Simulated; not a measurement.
**Hf: stress in a strained cell**

Aim: deform Hf (zz strain of +1 %) and compute stress, forces and field gradients with LAPW, PAW and all-electron datasets made for the crystal.

Program: an electronic-structure code. Level of theory: DFT PBE, scalar-relativistic. These are calculated values, not measurements.

## (1) The starting structure

It takes space group Fm-3m (No. 225, cubic). Conventional cell: a = 4.440 Å, b = 4.440 Å, c = 4.440 Å, α = 90.00°, β = 90.00°, γ = 90.00°. Hf (site symmetry m-3m) is surrounded by 12 Hf at 3.14 Å.

Structure file:

```xyz
1
Lattice="0.0000 2.2200 2.2200 2.2200 0.0000 2.2200 2.2200 2.2200 0.0000" Properties=species:S:1:pos:R:3 pbc="T T T"
Hf    0.0000    0.0000    0.0000
```

## (2) The deformed structure

Space group Fm-3m before, I4/mmm after.

## (3) LAPW, all electrons

The input, input.yaml:

```yaml
crystal:
  lattice:
    - [0.0, 2.22, 2.2422]
    - [2.22, 0.0, 2.2422]
    - [2.22, 2.22, 0.0]
  atoms:
    - { symbol: Hf, position: [0.0, 0.0, 0.0] }
kpoints:
  mp_grid: { grid: [13, 13, 13] }
  band_path:
    path:
      - [0.0, 0.0, 0.0]
      - [0.0, 0.5, 0.5]
      - [0.25, 0.75, 0.5]
      - [0.0, 0.5, 0.0]
      - [0.0, 0.0, 0.0]
      - [0.5, 0.5, 0.0]
      - [0.3725370062, 0.6274629938, 0.0]
      - [-0.3725370062, 0.3725370062, 0.0]
      - [0.0, 0.0, 0.0]
    npoints: 5
scf:
  occupations: { method: fermi_dirac, width: 0.03 }
hamiltonian:
  xc: pbe
  pseudopotentials: { kind: all_electron, lapw: { basis_error: 0.001 } }
output:
  forces: true
  stress: true
  eigenvalues: true
```

The run is started by

```
$ dft run input.yaml --threads 1 --pin off --max-ram 3072MiB --backend cpu --events-out ev --progress --plain --runs-dir out
```

Standard output, cut to the lines that bear on the results:

```text
LAPW: plane waves up to 7.444 Å⁻¹, error target 1.0e-3 eV per atom; small_component_spin mean_spin; Hf in spheres of 1.570 Å, 36 of its electrons in bands, Dirac shells []
[...]
Pseudopotentials: kind: all_electron
Pseudopotential: Hf, LAPW, valence charge 36, Koelling and Harmon's equation, gaussian nucleus
Functional definition: PBE
[...]
Crystal: 1 atoms, lattice volume = 22.101 Å³
Basis set: ecut = 211.1511741238147 eV, 169 PW (Γ), exchange–correlation at level 2
Bands: 22, of which v1, the nominal top of the filled ones, is band 18 counted from 1 (17 counted from 0)
Symmetry: 16 space group operations
Space group: I4/mmm (ITA 139), of the structure as read, at distance tolerance 2.8e-5 Å
k-points: 196 of 2197
[...]
SCF iter   1: F=—  HF=-410250.269071 eV  |F-HF|=—  |Δ(HF+E_count)|=         —  Δρ=1.89e-2  dr2=5.62e-2  ethr=1.55e-4  ⟨swp⟩=2.9  Hψ=27496  notcnv=0
[...]
SCF iter   8: F=-410250.173230 eV  HF=-410250.173230 eV  |F-HF|=1.72e-8  |Δ(HF+E_count)|=   3.86e-8  Δρ=1.28e-5  dr2=3.56e-8  ethr=3.34e-9  ⟨swp⟩=2.0  Hψ=12966  notcnv=0
[...]
NSCF: frozen V_eff on 41 k-points
SCF converged after 8 iterations
Free energy (F): -410250.173230 eV
[...]
E sigma→0 (E₀):  -410250.171032 eV
Entropy (-TS):   -0.004397 eV (-4.397 meV/atom)
Fermi energy:    20.301328 eV
[...]
--- Forces (eV/Å), atoms counted from 1 ---
  atom   1  Hf    -0.00000000    -0.00000000    -0.00000000
[...]
--- Stress (GPa, compression-positive) ---
        2.279970       0.000000       0.000000
        0.000000       2.279970       0.000000
        0.000000       0.000000       1.865499
  P = ⅓ Tr σ = 2.1418 GPa (21.418 kbar)
--- Band table (eV; the first three rows and the last of 196) ---
  k-point 0: bands = ["-180.7960", "-180.7949", "-180.7831", "-180.7819", "-180.7819", "-41.3787", "-9.6400", "-9.6398", "-9.6398", "8.6570", "8.6787", "8.6796", "8.6796", "8.7548", "8.7553", "8.7553", "13.0693", "21.6367", "21.7526", "21.7526", "24.4630", "24.6332"]
[...]
```

Wall time 10 s (1 thread of Intel Xeon 6975P-C (Granite Rapids), shared host); peak memory 0.41 GiB.

Result: pressure 2.14 GPa; no gap.

## (4) Frozen-core PAW

The input, input.yaml:

```yaml
crystal:
  lattice:
    - [0.0, 2.22, 2.2422]
    - [2.22, 0.0, 2.2422]
    - [2.22, 2.22, 0.0]
  atoms:
    - { symbol: Hf, position: [0.0, 0.0, 0.0] }
kpoints:
  mp_grid: { grid: [13, 13, 13] }
scf:
  occupations: { method: fermi_dirac, width: 0.03 }
hamiltonian:
  xc: pbe
  pseudopotentials: { kind: paw }
output:
  forces: true
  stress: true
  eigenvalues: true
  efg: { contact_densities: true }
```

The run is started by

```
$ dft run input.yaml --threads 1 --pin off --max-ram 3072MiB --backend cpu --events-out ev --progress --plain --runs-dir out
```

Standard output, cut to the lines that bear on the results:

```text
Hf: output.efg is read without spin–orbit coupling, which moves field gradients at and beside such atoms by some per cent and up to a factor of two; PAW files take it under magnetization.noncollinear and magnetization.spin_orbit
[...]
Pseudopotentials: kind: paw
Pseudopotential: Hf, paw, valence charge 26, recommended cutoff 420 eV (normal)
[... 1 set-up line as earlier in the session ...]
[...]
Crystal: 1 atoms, lattice volume = 22.101 Å³
Basis set: ecut = 420 eV, 411 PW (Γ), exchange–correlation on 48×48×48 points (8 copies of the dense FFT grid, shifted against one another)
Bands: 17, of which v1, the nominal top of the filled ones, is band 13 counted from 1 (12 counted from 0)
[... 2 set-up lines as earlier in the session ...]
k-points: 196 of 2197
[...]
SCF converged after 7 iterations
Free energy (F): -15721.290000 eV
[...]
E sigma→0 (E₀):  -15721.287801 eV
Entropy (-TS):   -0.004398 eV (-4.398 meV/atom)
Fermi energy:    19.980104 eV
[...]
--- Forces (eV/Å), atoms counted from 1 ---
  atom   1  Hf     0.00000000     0.00000000    -0.00000000
[...]
--- Stress (GPa, compression-positive) ---
        2.259632       0.000000       0.000000
        0.000000       2.259632       0.000000
        0.000000       0.000000       1.846105
  P = ⅓ Tr σ = 2.1218 GPa (21.218 kbar)
--- PAW observables at the nuclei: V_zz in 10²¹ V/m², potentials from the cell's mean, atoms counted from 1 ---
  atom   1  Hf V_zz =    -0.967396   η = 0.0000   by run symmetry: allowed
            electrostatic potential = -14183.836741 V   contact ρ = 7528682.620219 e/Å³
--- Band table (eV; the first three rows and the last of 196) ---
  k-point 0: bands = ["-41.6948", "-9.9595", "-9.9593", "-9.9593", "8.3415", "8.3633", "8.3642", "8.3642", "8.4394", "8.4399", "8.4399", "12.7484", "21.3164", "21.4324", "21.4324", "24.1427", "24.3129"]
[...]
```

Run time: 3 s. Hardware: 1 thread of Intel Xeon 6975P-C (Granite Rapids), shared host; peak memory 0.44 GiB.

Result: pressure 2.12 GPa; no gap; Vzz Hf -0.97 (η = 0.00) (10²¹ V/m²).

## (5) All-electron PAW on datasets made for the crystal

Changes to input.yaml since step 4:

```diff
@@ -13,3 +13,3 @@
   xc: pbe
-  pseudopotentials: { kind: paw }
+  pseudopotentials: { kind: all_electron, datasets: crystal }
 output:
```

The run is started by

```
$ dft run input.yaml --threads 1 --pin off --max-ram 3072MiB --backend cpu --events-out ev --progress --plain --runs-dir out
```

Standard output, cut to the lines that bear on the results:

```text
[...]
band count auto-derived: 18 (N_el = 26.0; filled up to band 13; 17 by the electrons, moments and atoms)
Hf: output.efg is read without spin–orbit coupling, which moves field gradients at and beside such atoms by some per cent and up to a factor of two; PAW files take it under magnetization.noncollinear and magnetization.spin_orbit
[...]
[... 1 set-up line as earlier in the session ...]
Pseudopotential: Hf, paw, valence charge 26, recommended cutoff 400 eV (normal), Koelling and Harmon's equation, gaussian nucleus
[... 1 set-up line as earlier in the session ...]
[...]
Crystal: 1 atoms, lattice volume = 22.101 Å³
Basis set: ecut = 400 eV, 411 PW (Γ), exchange–correlation on 48×48×48 points (8 copies of the dense FFT grid, shifted against one another)
Bands: 18, of which v1, the nominal top of the filled ones, is band 13 counted from 1 (12 counted from 0)
[... 1 set-up line as earlier in the session ...]
[...]
Fermi energy:    20.301250 eV
[...]
  The terms above E_closure are by the made datasets' own strengths, without shells solved beside the bands.
--- Forces (eV/Å), atoms counted from 1 ---
  atom   1  Hf    -0.00000000     0.00000000     0.00000000
[...]
--- Stress (GPa, compression-positive) ---
        2.278231       0.000000       0.000000
        0.000000       2.278231       0.000000
        0.000000       0.000000       1.863532
  P = ⅓ Tr σ = 2.1400 GPa (21.400 kbar)
--- PAW observables at the nuclei: V_zz in 10²¹ V/m², potentials from the cell's mean, atoms counted from 1 ---
  atom   1  Hf V_zz =    -0.960941   η = 0.0000   by run symmetry: allowed
            electrostatic potential = -14183.823012 V   contact ρ = 7525278.434579 e/Å³
--- Band table (eV; the first three rows and the last of 196) ---
  k-point 0: bands = ["-41.3786", "-9.6400", "-9.6397", "-9.6397", "8.6567", "8.6790", "8.6800", "8.6800", "8.7549", "8.7554", "8.7554", "13.0693", "21.6366", "21.7525", "21.7525", "24.4632"]
[...]
```

It took 9.8 s on 1 thread of Intel Xeon 6975P-C (Granite Rapids), shared host; peak memory 0.57 GiB.

This run gives: pressure 2.14 GPa; no gap; Vzz Hf -0.96 (η = 0.00) (10²¹ V/m²).

## (6) Side by side

Stress (GPa, compression positive):

```
          method    xx    yy    zz    yz    xz    xy
            LAPW  2.28  2.28  1.87  0.00  0.00  0.00
             PAW  2.26  2.26  1.85  0.00  0.00  0.00
crystal datasets  2.28  2.28  1.86  0.00  0.00  0.00
```

| method | pressure (GPa) | Vzz Hf (10²¹ V/m²) | SCF cycles, all passes |
| --- | --- | --- | --- |
| LAPW | 2.14 | – | 8 |
| PAW | 2.12 | -0.97 | 7 |
| crystal datasets | 2.14 | -0.96 | 10 |

## (7) Summary of results

```
                                 quantity                                           value
                                 pressure  LAPW 2.14, PAW 2.12, crystal datasets 2.14 GPa
largest shear or deviatoric stress (LAPW)                                        0.28 GPa
```

In words: The largest part of the stress beyond the pressure is 0.28 GPa in size, in the zz component. No run of the undeformed cell stands beside it, so the pressure holds what the given cell had before the change. PAW: stress within 0.02 GPa of LAPW. Crystal datasets: stress within 0.01 GPa of LAPW. Spin-orbit coupling is left out, though the cell holds Hf; in elements this heavy it can shift bands and gaps by tenths of an eV.
